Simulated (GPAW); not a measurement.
The system is Mn3Al.

```
Mn Al
1.0
     0.00000    2.85803    2.85803
     2.85803    0.00000    2.85803
     2.85803    2.85803    0.00000
Mn Al
3 1
Direct
  0.00000 0.00000 0.00000
  0.25000 0.25000 0.25000
  0.75000 0.75000 0.75000
  0.50000 0.50000 0.50000
```

The cell comes from a database or a generator and needn't be the stable form of this composition.

Program: GPAW 26.7.0. Alike in all runs: task band structure; potentials or basis PAW data sets generated in the run's folder for this functional, pw; spin collinear, ferromagnetic start; cell as given; k mesh 7 × 7 × 7; cutoff (eV) 600; smearing fermi-dirac 0.05 eV.

Q: Order these runs on this cell by their pressure, lowest first.
A. level PBEsol+U; U Mn d U = 4 eV
B. level PBEsol
C. level PBEsol+U; U Mn d U = 3 eV
D. level PBEsol+U; U Mn d U = 6 eV
E. level PBEsol+U; U Mn d U = 8 eV

A: B (-7.8 GPa), C (44.2 GPa), A (50.9 GPa), D (69.3 GPa), E (78.7 GPa).

Caveats: the pressure on the cell as given is tens of GPa (some runs); the U is typed as a test and isn't derived for this compound (some runs); the moment fell far below its start of 4 μB, so a state of higher moment may lie lower in energy (some runs).

Wall time of the runs with 4 atoms in the input: PBEsol+U band structure (4 runs), 3.9 to 4.3 min each; PBEsol band structure, 4.6 min. They ran on one thread of Arm Neoverse V2. Each time covers all that its run computed. The hosts were shared, so the times are rough.
